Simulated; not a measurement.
# Sr2NiWO6 (I4/m): the volume at zero pressure, part 3 of 3

Aim: the volume at which the pressure of Sr2NiWO6 (I4/m) vanishes.

DFT r²SCAN, scalar-relativistic, plane waves, PAW. Earlier steps stand in the parts before.

## (4) A new volume, run 3

input.yaml reads:

```yaml
crystal:
  lattice:
    - [-2.7741943006, 2.7741943006, 3.966743568]
    - [2.7741943006, -2.7741943006, 3.966743568]
    - [2.7741943006, 2.7741943006, -3.966743568]
  atoms:
    - { symbol: Sr, position: [0.75, 0.25, 0.5] }
    - { symbol: Sr, position: [0.25, 0.75, 0.5] }
    - { symbol: Ni, position: [0.0, 0.0, 0.0], spin: 1.85 }
    - { symbol: W, position: [0.5, 0.5, 0.0] }
    - { symbol: O, position: [0.225264627, 0.2932597028, 0.5185243297] }
    - { symbol: O, position: [0.2932597028, 0.774735373, 0.0679950758] }
    - { symbol: O, position: [0.774735373, 0.7067402972, 0.4814756703] }
    - { symbol: O, position: [0.7067402972, 0.225264627, 0.9320049242] }
    - { symbol: O, position: [0.2591859988, 0.2591859988, 0.0] }
    - { symbol: O, position: [0.7408140012, 0.7408140012, 0.0] }
basis:
  ecutwfc: 500
  ecutrho_ratio: 4
kpoints:
  mp_grid: { grid: [6, 6, 6] }
hamiltonian:
  xc: r2scan
scf:
  occupations: { method: gaussian, width: 0.05 }
output:
  forces: true
  stress: true
  eigenvalues: true
  populations: true
magnetization:
  spin_polarized: true
relax:
  f_tol: 0.01
  max_steps: 40
  cell: { stress_tol: 0.1, fix: [volume] }
```

Launch:

```bash
$ dft run input.yaml --threads 8 --pin off --max-ram 22528MiB --backend cpu --events-out ev --progress --plain --runs-dir out
```

Standard output:

```text
Warning: RAYON_NUM_THREADS=8 ignored (pool sized by the plan → 8); use --threads N
Engine: dft, x86_64-unknown-linux-gnu
Pseudopotentials: kind: paw
Pseudopotential: Sr, paw, valence charge 10, recommended cutoff 500 eV (meta_gga), Sr.paw
Pseudopotential: Ni, paw, valence charge 18, recommended cutoff 500 eV (meta_gga), Ni.paw
Pseudopotential: W, paw, valence charge 14, recommended cutoff 500 eV (meta_gga), W.paw
Pseudopotential: O, paw, valence charge 6, recommended cutoff 500 eV (meta_gga), O.paw
Functional definition: r2SCAN
  parameter k0 = 0.174
  parameter k1 = 0.065
  parameter a1 = 4.9479
  exchange = r2scan_x(k0 = k0, k1 = k1, a1 = a1)
  correlation = r2scan_c
Crystal: 10 atoms, lattice volume = 122.115 Å³
Basis set: ecut = 500 eV, 3119 PW (Γ), exchange–correlation on 180×180×180 points (64 copies of the dense FFT grid, shifted against one another)
Bands: 55, of which v1, the nominal top of the filled ones, is band 44 counted from 1 (43 counted from 0)
Symmetry: 8 space group operations
Space group: I4/m (ITA 87), of the structure as read, at distance tolerance 5.0e-5 Å
Magnetic group: BNS 87.75 (UNI 735), of the structure as read, at distance tolerance 5.0e-5 Å
k-points: 36 of 216
Non-local potential: Sr, projectors of the file, l = 0: 3, l = 1: 2, l = 2: 2
Non-local potential: Ni, projectors of the file, l = 0: 3, l = 1: 2, l = 2: 3, l = 3: 1
Non-local potential: W, projectors of the file, l = 0: 3, l = 1: 2, l = 2: 2, l = 3: 1
Non-local potential: O, projectors of the file, l = 0: 2, l = 1: 2, l = 2: 1
PAW form: soft (Blöchl's): semilocal exchange-correlation on the pseudo side does not see the compensation charge
PAW frozen core: Sr, regenerated for the run's functional (the file was generated under x = pbe(κ = 0.804, μ = 0.2195149727645171), c = pbe(β = 0.06672455060314922))
PAW frozen core: Ni, regenerated for the run's functional (the file was generated under x = pbe(κ = 0.804, μ = 0.2195149727645171), c = pbe(β = 0.06672455060314922))
PAW frozen core: W, regenerated for the run's functional (the file was generated under x = pbe(κ = 0.804, μ = 0.2195149727645171), c = pbe(β = 0.06672455060314922))
PAW frozen core: O, regenerated for the run's functional (the file was generated under x = pbe(κ = 0.804, μ = 0.2195149727645171), c = pbe(β = 0.06672455060314922))
PAW one-centre angular grid: Sr, 302 points (default); XC on 160 Gauss nodes
PAW one-centre angular grid: Ni, 590 points (default); XC on 160 Gauss nodes
PAW one-centre angular grid: W, 590 points (default); XC on 160 Gauss nodes
PAW one-centre angular grid: O, 302 points (default); XC on 160 Gauss nodes
Initial density: superposition of atomic densities (chi_scale 0.1, normalization cell, long waves kept (reshape's long-wave potential 0.01 eV rms))
Starting moments: Σ|m| = 1.85 μB on 1 of 10 sites
Initial wavefunctions: pseudopotential atomic-orbital guess
Functional: x = r2scan, c = r2scan; τ floored in thin density (d = 2e-4 eV/Å³)
SCF iter   1: F=—  HF=-26779.922849 eV  |F-HF|=—  |Δ(HF+E_count)|=         —  Δρ=9.13e-2 (↑6.77e-2 ↓9.13e-2)  dr2=3.91e1  dr2_τ=2.87e-1  dr2_m=5.41e-1  M=2.000 μB ∫|m|=2.005 μB  β_m=1.00  ethr=3.10e-3  ⟨swp⟩=8.6  Hψ=18464  notcnv=0
Mixer restart at iter 1: flushing history
preconditioner: auto → Resta (q_TF=auto, 2.583 Å⁻¹)  ε∞=4.7  [insulator: Δε(μ)=0.334 eV  Ē_g=14.465 eV  σ=0.050 eV  W_gap=1.00  n_scr=26 (ndim 8)  ℏωp=27.7 eV  f_vac=0.000  D(μ)=0.00/eV (n_scr^D=0)  ε∞_Penn≈4.7]
spin=Collinear: Resta preconditioning applied to the charge; magnetization (m = ρ↑ − ρ↓) channel mixes plain (no charge-response kernel on spin).
SCF iter   2: F=—  HF=-26775.897490 eV  |F-HF|=—  |Δ(HF+E_count)|=    4.03e0  Δρ=3.96e-2 (↑3.96e-2 ↓3.51e-2)  dr2=9.63e0  dr2_τ=7.97e-2  dr2_m=2.51e-1  M=2.000 μB ∫|m|=2.131 μB  β_m=1.00  ethr=3.10e-3  ⟨swp⟩=4.0  Hψ=8927  notcnv=0  defer=338  κ⁻¹=1.0e0(r=1)
SCF iter   3: F=—  HF=-26774.714224 eV  |F-HF|=—  |Δ(HF+E_count)|=    1.18e0  Δρ=1.86e-2 (↑1.86e-2 ↓1.73e-2)  dr2=1.32e0  dr2_τ=2.91e-2  dr2_m=2.90e-2  M=2.000 μB ∫|m|=2.137 μB  β_m=1.00  ethr=3.10e-3  ⟨swp⟩=3.6  Hψ=8764  notcnv=0  defer=342  κ⁻¹=1.4e-1(r=2)
SCF iter   4: F=—  HF=-26774.938984 eV  |F-HF|=—  |Δ(HF+E_count)|=   2.25e-1  Δρ=1.06e-2 (↑1.06e-2 ↓9.90e-3)  dr2=3.45e-1  dr2_τ=5.25e-3  dr2_m=9.29e-4  M=2.000 μB ∫|m|=2.119 μB  β_m=1.00  ethr=1.50e-3  ⟨swp⟩=3.5  Hψ=7884  notcnv=0  defer=342  κ⁻¹=1.1e-2(r=3)
SCF iter   5: F=—  HF=-26775.042974 eV  |F-HF|=—  |Δ(HF+E_count)|=   1.04e-1  Δρ=5.45e-3 (↑4.81e-3 ↓5.45e-3)  dr2=9.60e-2  dr2_τ=1.27e-3  dr2_m=1.32e-3  M=2.000 μB ∫|m|=2.106 μB  β_m=1.00  ethr=3.92e-4  ⟨swp⟩=3.5  Hψ=7984  notcnv=0  defer=342  κ⁻¹=2.3e-3(r=4)
SCF iter   6: F=—  HF=-26775.073558 eV  |F-HF|=—  |Δ(HF+E_count)|=         —  Δρ=2.97e-3 (↑2.31e-3 ↓2.97e-3)  dr2=3.05e-2  dr2_τ=3.24e-4  dr2_m=5.39e-4  M=2.000 μB ∫|m|=2.101 μB  β_m=1.00  ethr=1.09e-4  ⟨swp⟩=3.3  Hψ=7418  notcnv=0  defer=342
Mixer restart at iter 6: flushing history
SCF iter   7: F=—  HF=-26775.072911 eV  |F-HF|=—  |Δ(HF+E_count)|=   6.47e-4  Δρ=1.90e-3 (↑1.86e-3 ↓1.90e-3)  dr2=1.69e-2  dr2_τ=1.74e-4  dr2_m=2.90e-6  M=2.000 μB ∫|m|=2.101 μB  β_m=1.00  ethr=3.47e-5  ⟨swp⟩=1.3  Hψ=4002  notcnv=0  defer=342  κ⁻¹=1.0e0(r=1)
SCF iter   8: F=—  HF=-26775.072966 eV  |F-HF|=—  |Δ(HF+E_count)|=   5.47e-5  Δρ=7.17e-4 (↑7.14e-4 ↓7.17e-4)  dr2=2.04e-3  dr2_τ=3.53e-5  dr2_m=1.21e-5  M=2.000 μB ∫|m|=2.099 μB  β_m=1.00  ethr=1.92e-5  ⟨swp⟩=2.0  Hψ=5843  notcnv=0  defer=342  κ⁻¹=3.8e-2(r=2)
SCF iter   9: F=—  HF=-26775.073100 eV  |F-HF|=—  |Δ(HF+E_count)|=   1.34e-4  Δρ=4.06e-4 (↑3.91e-4 ↓4.06e-4)  dr2=6.45e-4  dr2_τ=1.10e-5  dr2_m=2.05e-7  M=2.000 μB ∫|m|=2.098 μB  β_m=1.00  ethr=2.32e-6  ⟨swp⟩=2.5  Hψ=7332  notcnv=0  defer=341  κ⁻¹=1.1e-2(r=3)
SCF iter  10: F=—  HF=-26775.073371 eV  |F-HF|=—  |Δ(HF+E_count)|=   2.71e-4  Δρ=1.91e-4 (↑1.63e-4 ↓1.91e-4)  dr2=1.21e-4  dr2_τ=1.60e-6  dr2_m=4.91e-7  M=2.000 μB ∫|m|=2.098 μB  β_m=1.00  ethr=7.33e-7  ⟨swp⟩=2.0  Hψ=5932  notcnv=0  defer=341  κ⁻¹=1.7e-3(r=4)
SCF iter  11: F=—  HF=-26775.073453 eV  |F-HF|=—  |Δ(HF+E_count)|=   8.23e-5  Δρ=8.94e-5 (↑8.14e-5 ↓8.94e-5)  dr2=2.74e-5  dr2_τ=3.30e-7  dr2_m=8.04e-8  M=2.000 μB ∫|m|=2.098 μB  β_m=1.00  ethr=1.37e-7  ⟨swp⟩=2.0  Hψ=6309  notcnv=0  defer=341  κ⁻¹=2.6e-4(r=5)
SCF iter  12: F=—  HF=-26775.073455 eV  |F-HF|=—  |Δ(HF+E_count)|=   2.24e-6  Δρ=3.17e-5 (↑3.17e-5 ↓3.09e-5)  dr2=4.31e-6  dr2_τ=6.62e-8  dr2_m=1.61e-8  M=2.000 μB ∫|m|=2.098 μB  β_m=1.00  ethr=3.12e-8  ⟨swp⟩=2.4  Hψ=5380  notcnv=0  defer=341  κ⁻¹=1.5e-4(r=6)
SCF iter  13: F=—  HF=-26775.073456 eV  |F-HF|=—  |Δ(HF+E_count)|=   1.06e-6  Δρ=1.88e-5 (↑1.54e-5 ↓1.88e-5)  dr2=4.55e-7  dr2_τ=9.31e-9  dr2_m=9.90e-9  M=2.000 μB ∫|m|=2.098 μB  β_m=1.00  ethr=4.89e-9  ⟨swp⟩=2.0  Hψ=7126  notcnv=0  defer=341  κ⁻¹=1.3e-5(r=7)
SCF iter  14: F=—  HF=-26775.073457 eV  |F-HF|=—  |Δ(HF+E_count)|=   8.52e-7  Δρ=9.84e-6 (↑9.22e-6 ↓9.84e-6)  dr2=1.43e-7  dr2_τ=3.30e-9  dr2_m=1.05e-9  M=2.000 μB ∫|m|=2.098 μB  β_m=1.00  ethr=5.17e-10  ⟨swp⟩=2.0  Hψ=7080  notcnv=0  defer=341  κ⁻¹=3.2e-6(r=8)
SCF iter  15: F=—  HF=-26775.073457 eV  |F-HF|=—  |Δ(HF+E_count)|=   3.60e-7  Δρ=4.02e-6 (↑3.02e-6 ↓4.02e-6)  dr2=2.07e-8  dr2_τ=4.37e-10  dr2_m=4.85e-10  M=2.000 μB ∫|m|=2.098 μB  β_m=1.00  ethr=1.62e-10  ⟨swp⟩=2.0  Hψ=7128  notcnv=0  defer=341  κ⁻¹=2.6e-7(r=8)
SCF iter  16: F=-26775.073457 eV  HF=-26775.073457 eV  |F-HF|=2.93e-8  |Δ(HF+E_count)|=  4.11e-10  Δρ=3.37e-6 (↑2.49e-6 ↓3.37e-6)  dr2=9.71e-9  dr2_τ=2.65e-10  dr2_m=4.86e-10  M=2.000 μB ∫|m|=2.098 μB  ethr=2.35e-11  ⟨swp⟩=12.6  Hψ=18812  notcnv=0
SCF 1 converged in 16 iterations: F = -26775.073457 eV  dr2 = 9.71e-9
relax step   1: F+E_penalty+E_count = -26775.07345734 eV  Δ(F+E_penalty+E_count) = +0.000e0 eV  max|allowed force component| = 3.398e-1 eV/Å  Δτ_max = 0.0000 Å  P = +0.889 GPa  Ω = 122.115 Å³  fix = [volume]  reactions: volume +0.889 GPa  (16 SCF iters, dr2 threshold 1.00e-7 eV, accepted)
[... 16 lines left out ...]
relax step   2: F+E_penalty+E_count = -26775.08167844 eV  Δ(F+E_penalty+E_count) = -8.221e-3 eV  max|allowed force component| = 2.394e-2 eV/Å  Δτ_max = 0.0082 Å  P = +0.049 GPa  Ω = 122.115 Å³  energy of the carried Pulay correction = +1.564e-16 eV  fix = [volume]  reactions: volume +0.049 GPa  (9 SCF iters, dr2 threshold 1.00e-6 eV, accepted)
[... 11 lines left out ...]
relax step   3: F+E_penalty+E_count = -26775.08174849 eV  Δ(F+E_penalty+E_count) = -7.005e-5 eV  max|allowed force component| = 3.550e-3 eV/Å  Δτ_max = 0.0008 Å  P = -0.024 GPa  Ω = 122.115 Å³  energy of the carried Pulay correction = +5.994e-16 eV  fix = [volume]  reactions: volume -0.024 GPa  (7 SCF iters, dr2 threshold 3.58e-8 eV, accepted)
[... 16 lines left out ...]
relax step   4: F+E_penalty+E_count = -26775.08175154 eV  Δ(F+E_penalty+E_count) = -3.052e-6 eV  max|allowed force component| = 3.557e-3 eV/Å  Δτ_max = 0.0000 Å  P = -0.024 GPa  Ω = 122.115 Å³  fix = [volume]  reactions: volume -0.024 GPa  stress off target by 4.28e-2 GPa on what of the cell is left free  SCF on the basis re-selected at this cell (its energy is not comparable with the rows above)  (10 SCF iters)
basis re-selected at this cell: Δ(F+E_penalty+E_count) = -3.052e-6 eV, ΔP = -0.000 GPa vs the last step (what re-selecting the basis moved, of the pressure what is left beyond the Pulay correction that the steps carried, after the strain that the cell walked since its last selection, with what the two solves' SCF thresholds leave and, on support functions, any second-order correction that the steps lacked; it is no measure of the basis error at this ecutwfc). This SCF's stress stands 4.28e-2 GPa from its target on what of the cell is left free (relax.cell.stress_tol is 1.00e-1 GPa) and its largest allowed force component is 3.56e-3 eV/Å (relax.f_tol is 1.00e-2 eV/Å): within both
SCF converged after 10 iterations
Stability not checked: this state was not tested for a lower state beside it, because the mixer in use, unlike msr1, does not test its closes by its own steps (another_mixer; see scf.mixing.algorithm and scf.lower_state_search)
Magnetization: 2.0000 μB (45.0000 up, 43.0000 down)
Absolute magnetization: 2.0972 μB (∫|ρ↑−ρ↓|, with the PAW one-centre terms)
Spin contamination: 0.0051 ħ² per cell (⟨S²⟩ above its minimum at these occupations)
Per-site moments (μB) at R_I (Å): [(-0.0013886071911223964, 1.0756870908447933), (-0.0013886071911226243, 1.075687090844793), (1.6716876561307186, 0.84306200991407), (0.018695901256718772, 0.7902125094405599), (0.04654049786152171, 0.79021250944056), (0.04654049786152173, 0.7902125094405602), (0.04654049786152172, 0.79021250944056), (0.046540497861521715, 0.7902125094405599), (0.04571353793465788, 0.7916012853424192), (0.0457135379346577, 0.7916012853424192)]
Free energy (F): -26775.081752 eV
Harris-Foulkes:  -26775.081752 eV  (|F-HF|=1.35e-10)
Internal energy: -26775.081752 eV  (E = F + TS)
E sigma→0 (E₀):  -26775.081752 eV
Fermi energy:    11.884795 eV
--- Per-component energies (eV) ---
  E_band       = -747.599725
  E_kinetic    = 2277.982344
  E_local      = -8749.469515  (includes V_loc(G=0)·N_el)
  E_nonlocal   = 1330.677779
  E_hartree    = 3338.414296
  E_xc         = -1097.416670
  E_vxc        = -1367.281811  (∫ρ·V_xc dr)
  E_paw        = -16628.829979  (= ΣΔE_a)
  E_vpaw       = -997.031718  (= ΣTr[D̂ρ^β])
  E_aug_tail   = 0.005993  (compensation charges beyond the density's cutoff)
  E_vtau       = 80.687543  (kinetic-family band-sum trace: ∫τ·v_τ [+ j·A + Jᵃ·Aᵃ] dr)
  E_ewald      = -7245.074262
  E_core_change = -1.371736  (= ΣΔE_core)
  E_smearing   = -0.000000  (= −TS)
  E_closure    = 0.000000  (closes the sum)
  Σ components = -26775.081752   (vs F -26775.081752, Δ=0.00e0)
--- Forces (eV/Å), atoms counted from 1 ---
  atom   1  Sr     0.00000000     0.00000000     0.00000000
  atom   2  Sr     0.00000000     0.00000000     0.00000000
  atom   3  Ni    -0.00000000     0.00000000     0.00000000
  atom   4  W     -0.00000000     0.00000000    -0.00000000
  atom   5  O     -0.00272221    -0.00094043     0.00000000
  atom   6  O      0.00094043    -0.00272221    -0.00000000
  atom   7  O      0.00272221     0.00094043     0.00000000
  atom   8  O     -0.00094043     0.00272221     0.00000000
  atom   9  O      0.00000000     0.00000000     0.00355743
  atom  10  O      0.00000000    -0.00000000    -0.00355743
  max |Σ_I F_I| component: 6.51e-18 eV/Å
--- Stress (GPa, compression-positive) ---
       -0.045644      -0.000025       0.000000
        0.000025      -0.045644      -0.000000
        0.000000      -0.000000       0.018578
  P = ⅓ Tr σ = -0.0242 GPa (-0.242 kbar)
--- Band table (eV; the first three rows and the last of 72) ---
  k-point 0 ↑: bands = ["-97.2953", "-66.3639", "-56.1925", "-56.1774", "-56.1774", "-29.9594", "-29.9533", "-29.9533", "-23.7229", "-23.6650", "-8.8979", "-8.1078", "-7.9755", "-7.4101", "-7.4101", "-7.3907", "-5.3786", "-5.3786", "-5.1361", "-5.0984", "-5.0596", "-5.0596", "4.0372", "4.5093", "4.5267", "5.4813", "5.5226", "5.5226", "6.7396", "6.7693", "6.7693", "8.5376", "8.6131", "8.6131", "8.8249", "8.8249", "8.8593", "8.8875", "9.0983", "9.2087", "9.2319", "9.2319", "9.6473", "9.7246", "9.7246", "13.6313", "13.6313", "13.7421", "15.9167", "16.3342", "16.8830", "17.5388", "17.5731", "17.5731", "19.0310"]
[... 3 lines left out ...]
--- Relaxed structure (3 steps of the walk, 3 accepted, 1 SCFs on fresh bases) ---
  F+E_penalty+E_count = -26775.08175154 eV   max|allowed force component| = 3.557e-3 eV/Å   (the final SCF, on the basis selected at the relaxed cell)
  cell:  # Å, volume = 122.1147 Å³
    - [-2.77346481464813, 2.77346481464813, 3.968830534631315]
    - [2.77346481464813, -2.77346481464813, 3.968830534631315]
    - [2.77346481464813, 2.77346481464813, -3.968830534631315]
  atoms:
    - { symbol: Sr, position: [0.7500000000000001, 0.24999999999999997, 0.5000000000000001] }
    - { symbol: Sr, position: [0.24999999999999997, 0.7500000000000001, 0.5000000000000001] }
    - { symbol: Ni, position: [1.6603498402537433e-21, -1.4949370798516357e-20, -1.4655635857738144e-20] }
    - { symbol: W, position: [0.5, 0.5, -1.4655635857738298e-20] }
    - { symbol: O, position: [0.22375730555169726, 0.29272989250967746, 0.5164871980613748] }
    - { symbol: O, position: [0.2927298925096774, 0.7762426944483027, 0.06897258695798023] }
    - { symbol: O, position: [0.7762426944483027, 0.7072701074903225, 0.4835128019386252] }
    - { symbol: O, position: [0.7072701074903226, 0.22375730555169732, 0.93102741304202] }
    - { symbol: O, position: [0.2582369161057926, 0.2582369161057926, -1.4655635857738283e-20] }
    - { symbol: O, position: [0.7417630838942074, 0.7417630838942074, -1.4655635857738298e-20] }
--- Löwdin populations: 10 sites ---
  site symbol       q [e]    m [muB]
     0     Sr      8.2688    -0.0014
     1     Sr      8.2688    -0.0014
     2     Ni     16.7456     1.6371
     3      W     12.2442     0.0169
     4      O      6.9607     0.0588
     5      O      6.9607     0.0588
     6      O      6.9607     0.0588
     7      O      6.9607     0.0588
     8      O      6.9633     0.0573
     9      O      6.9633     0.0573
  spilling = 0.007991 (of n_electrons = 88.000000)
```

It took 34 s on 8 threads of Intel Xeon Platinum 8375C at 2.90GHz (Ice Lake), shared host; peak memory 1.5 GiB.

Relaxation path:

```csv
step,energy from step 1 (meV/atom),largest force component (eV/Å),pressure (GPa),volume (Å³/atom)
1,0.0,0.340,0.89,12.211
2,-0.8,0.024,0.05,12.211
3,-0.8,0.004,-0.02,12.211
4,-0.8,0.004,-0.02,12.211
```

Step 1 is the start. Step 4 repeats the geometry before it on a plane-wave basis chosen anew for the final cell, which leaves the energy as it was.

In short: volume 12.211 Å³/atom, pressure -0.02 GPa, gap on the mesh 2.29 eV, moments in the atoms' spheres Ni 1.67 μB.

## (5) The runs together

```csv
run,functional,volume (Å³/atom),pressure (GPa),energy from the first of its functional (meV/atom),k mesh
1,PBE,12.501,0.16,0.0,6×6×6
2,r2SCAN,12.501,-3.48,0.0,6×6×6
3,r2SCAN,12.211,-0.02,-3.3,6×6×6
```

The functional changes along the chain: a cheaper one finds the volume first.

## (6) Outcome

The summary covers parts 1 to 3. Changes of volume or cell count from the first structure of part 1.

```
              quantity                                                                      value
                volume                                                             12.211 Å³/atom
              pressure                                                                  -0.02 GPa
     conventional cell  a = 5.547 Å, b = 5.547 Å, c = 7.938 Å, α = 90.00°, β = 90.00°, γ = 90.00°
       gap on the mesh                                                                    2.29 eV
moments in the spheres                                                                 Ni 1.67 μB
```

What this shows: The volume went from 12.22 to 12.21 Å³/atom (-0.1 %), where 0.02 GPa is left. Only the order of the starting moments is followed; others weren't tried in this session. Spin–orbit coupling is left out, though the cell holds W; in elements this heavy it can shift levels and gaps by tenths of an eV.

The gaps are Kohn-Sham values of a semilocal functional, not quasiparticle or optical gaps. Such gaps usually fall short of the measured ones.
